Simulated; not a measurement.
# C2H7AlSi: single points with varied inputs, part 2 of 2

Gaussian basis; the settings change from run to run. The steps go on from the part before.

### 9 HSE06/aug-cc-pVDZ

This run has multiplicity 3, coordinates scaled by 1.12, finite nuclei, D3(BJ) dispersion.

The input, in.yaml:

```yaml
crystal:
  periodic: [false, false, false]
  atoms:
    - {symbol: C, position_ang: [-1.354525, 2.211828, -0.445559]}
    - {symbol: Al, position_ang: [-0.133353, 0.419279, -0.241133]}
    - {symbol: C, position_ang: [0.253911, -1.259834, 1.100375]}
    - {symbol: Si, position_ang: [1.527416, -1.558970, -0.616204]}
    - {symbol: H, position_ang: [-2.534931, 1.902430, -0.564902]}
    - {symbol: H, position_ang: [-1.264161, 2.902951, 0.562756]}
    - {symbol: H, position_ang: [-1.036044, 2.890986, -1.410483]}
    - {symbol: H, position_ang: [0.917532, -0.844225, 2.050554]}
    - {symbol: H, position_ang: [-0.467660, -2.162805, 1.490659]}
    - {symbol: H, position_ang: [3.164278, -1.735244, -0.341311]}
    - {symbol: H, position_ang: [1.000673, -2.830458, -1.561569]}
basis:
  gaussian: {orbitals: aug-cc-pVDZ, nuclear_model: gaussian}
magnetization: {spin_polarized: true, initial_magnetization: 2}
hamiltonian: {xc: {name: HSE06}, dispersion: d3bj}
```

Command:

```
> dft run in.yaml --threads 2 --pin off --events-out ev --progress --plain --max-ram 4352MiB
```

Standard output:

```text
Functional definition: HSE06
  name "HSE06"
  cite "Heyd, Scuseria & Ernzerhof, J. Chem. Phys. 118, 8207 (2003) doi:10.1063/1.1564060"
  cite "Krukau, Vydrov, Izmaylov & Scuseria, J. Chem. Phys. 125, 224106 (2006) doi:10.1063/1.2404663"
  cite "Heyd & Scuseria, J. Chem. Phys. 120, 7274 (2004) doi:10.1063/1.1668634"
  cite "Ernzerhof & Perdew, J. Chem. Phys. 109, 3313 (1998) doi:10.1063/1.476928"
  cite "Perdew, Burke & Ernzerhof, Phys. Rev. Lett. 77, 3865 (1996) doi:10.1103/PhysRevLett.77.3865"
  parent pbe
  parameter a = 0.25
  parameter omega = 0.11/bohr
  # The whole range is PBE's own exchange, as in plane waves. The composition of these papers is wPBEh.
  exchange = pbe_x - a*pbe_x_sr(omega) + a*exact_x_sr(omega)
  correlation = pbe_c
1604 factors; their error is unknown
274 factors; integrals over basis functions are off by at most 6.4e-7 eV
mean field evaluation 1: about -16632.4952 eV, gradient 5.2e1 eV
mean field evaluation 2: about -16589.7511 eV, gradient 8.2e1 eV
mean field evaluation 4: about -16646.0222 eV, gradient 1.2e1 eV
mean field evaluation 8: about -16647.3512 eV, gradient 3.0e-1 eV
mean field evaluation 16: about -16647.4424 eV, gradient 1.3e-2 eV
mean field evaluation 32: about -16647.2903 eV, gradient 2.9e0 eV
mean field evaluation 64: about -16647.3971 eV, gradient 3.0e-1 eV
mean field -16647.44240275 eV, -611.7822242595 hartree, gradient 1.1e-5 eV, S^2 2.011226; 5 other end points of the search recorded, 0 dependent functions left out
reference -16647.44252695 eV, -611.7822288235 hartree; 24, 22 occupied and 139, 141 virtual orbitals, 1604 factors
Total energy: -16647.59802915 eV, -611.7879434241 hartree
```

Run time: 58 s. Hardware: 2 threads of Arm Neoverse V1, shared host; peak memory 0.83 GiB.

⟨S²⟩ 2.011.

### 10 B2GP-PLYP/def2-TZVP

This run has finite nuclei.

The input, in.yaml:

```yaml
crystal:
  periodic: [false, false, false]
  atoms:
    - {symbol: C, position_ang: [-1.209398, 1.974846, -0.397821]}
    - {symbol: Al, position_ang: [-0.119065, 0.374357, -0.215297]}
    - {symbol: C, position_ang: [0.226706, -1.124852, 0.982478]}
    - {symbol: Si, position_ang: [1.363764, -1.391938, -0.550182]}
    - {symbol: H, position_ang: [-2.263332, 1.698599, -0.504377]}
    - {symbol: H, position_ang: [-1.128715, 2.591920, 0.502461]}
    - {symbol: H, position_ang: [-0.925039, 2.581238, -1.259360]}
    - {symbol: H, position_ang: [0.819225, -0.753773, 1.830852]}
    - {symbol: H, position_ang: [-0.417554, -1.931076, 1.330946]}
    - {symbol: H, position_ang: [2.825248, -1.549325, -0.304742]}
    - {symbol: H, position_ang: [0.893458, -2.527194, -1.394258]}
basis:
  gaussian: {orbitals: def2-TZVP, nuclear_model: gaussian}
hamiltonian: {xc: {name: B2GP-PLYP}}
output: {forces: true}
```

Launched as before.

Standard output:

```text
Functional definition: B2GP-PLYP
  name "B2GP-PLYP"
  cite "Karton, Tarnopolsky, Lamère, Schatz & Martin, J. Phys. Chem. A 112, 12868 (2008) doi:10.1021/jp801805p"
  cite "Becke, Phys. Rev. A 38, 3098 (1988) doi:10.1103/PhysRevA.38.3098"
  cite "Lee, Yang & Parr, Phys. Rev. B 37, 785 (1988) doi:10.1103/PhysRevB.37.785"
  parameter a = 0.65
  parameter c = 0.36
  exchange = (1 - a)*b88_x + a*exact_x
  correlation = (1 - c)*lyp_c + c*(mp2_os + mp2_ss)
1182 factors; integrals over basis functions are off by at most 1.2e-3 eV
mean field evaluation 1: about -16638.1394 eV, gradient 5.4e1 eV
mean field evaluation 2: about -16638.2523 eV, gradient 5.4e1 eV
mean field evaluation 4: about -16645.0526 eV, gradient 3.9e0 eV
mean field evaluation 8: about -16645.1096 eV, gradient 2.7e-1 eV
mean field evaluation 16: about -16645.1100 eV, gradient 1.8e-4 eV
mean field -16645.10999719 eV, -611.6965099358 hartree, gradient 9.0e-6 eV, S^2 0.000000; 0 other end points of the search recorded, 0 dependent functions left out
12 core orbitals not correlated: weight in the atoms' cores, before any rotation towards them, 1.000 or more for the frozen orbitals, at most 0.000 for the correlated occupied ones
reference -16645.11013986 eV, -611.6965151792 hartree; 11, 11 occupied and 155, 155 virtual orbitals, 1182 factors
second order -16.72748991 eV of doubles, -0.00000000 eV of singles
the calculation of the forces begins
Total energy: -16651.13203623 eV, -611.9178157889 hartree
Atom 0 at    -1.209398     1.974846    -0.397821 Å, force    -0.065474     0.094075    -0.014716 eV/Å
Atom 1 at    -0.119065     0.374357    -0.215297 Å, force    -0.020281     0.038139     0.006602 eV/Å
Atom 2 at     0.226706    -1.124852     0.982478 Å, force    -0.021413    -0.074531     0.134865 eV/Å
Atom 3 at     1.363764    -1.391938    -0.550182 Å, force     0.162432    -0.187699    -0.100070 eV/Å
Atom 4 at    -2.263332     1.698599    -0.504377 Å, force     0.095672     0.037750     0.006814 eV/Å
Atom 5 at    -1.128715     2.591920     0.502461 Å, force    -0.012390    -0.049250    -0.089964 eV/Å
Atom 6 at    -0.925039     2.581238    -1.259360 Å, force    -0.038737    -0.046924     0.085972 eV/Å
Atom 7 at     0.819225    -0.753773     1.830852 Å, force    -0.046152    -0.024056    -0.062226 eV/Å
Atom 8 at    -0.417554    -1.931076     1.330946 Å, force     0.057376     0.073034    -0.030322 eV/Å
Atom 9 at     2.825248    -1.549325    -0.304742 Å, force    -0.169591     0.017336    -0.030802 eV/Å
Atom 10 at     0.893458    -2.527194    -1.394258 Å, force     0.058558     0.122126     0.093848 eV/Å
Dipole moment:    -0.252134     0.328854     0.060943 e Å
```

It took 15 s on 2 threads of Arm Neoverse V1, shared host; peak memory 0.56 GiB.

Largest force 0.268 eV/Å, dipole 2.01 D.

### 11 The runs in one table

```
              level  charge  multiplicity  geometry  functions  energy (eV)   time
      B3LYP5/6-31G*       0             1    shaken         82   -16656.681  1.3 s
 B97M-V/def2-mTZVPP       0             1    shaken        122   -16655.602    9 s
  wB97M-V/6-31++G**       0             1   relaxed        126   -16658.411   11 s
   CAM-B3LYP/STO-3G       1             2   relaxed         35   -16456.946  1.7 s
 wB97X-V/cc-pVTZ-DK       0             1    scaled        226   -16688.740   18 s
  B2PLYP/def2-TZVPP       0             1   relaxed        244   -16654.115   96 s
  wB97X/aug-cc-pVDZ       0             1   relaxed        163   -16660.603   12 s
  HSE06/aug-cc-pVDZ       0             3    scaled        163   -16647.598   58 s
B2GP-PLYP/def2-TZVP       0             1   relaxed        178   -16651.132   15 s
```

### 12 Outcome

This closing draws on all 2 parts.

| quantity | value |
| --- | --- |
| runs | 9 |
| quickest | B3LYP5/6-31G*, 1.3 s |
| slowest | B2PLYP/def2-TZVPP, 96 s |
| spread of total energies, same state and geometry | 9.5 eV |
| dipole, same state and geometry | 2.01 to 2.03 D |

What this shows: B2PLYP/def2-TZVPP took 72 times as long as B3LYP5/6-31G*. The jobs differ in tasks and options as well as level. The totals spread over 9 eV; they can't be compared across methods or bases. At the PBE0-D4/def2-TZVP geometry and in the same state, runs without warnings or point charges leave forces up to 0.29 eV/Å (B2PLYP/def2-TZVPP), against 11.1 eV/Å where the atoms were moved.
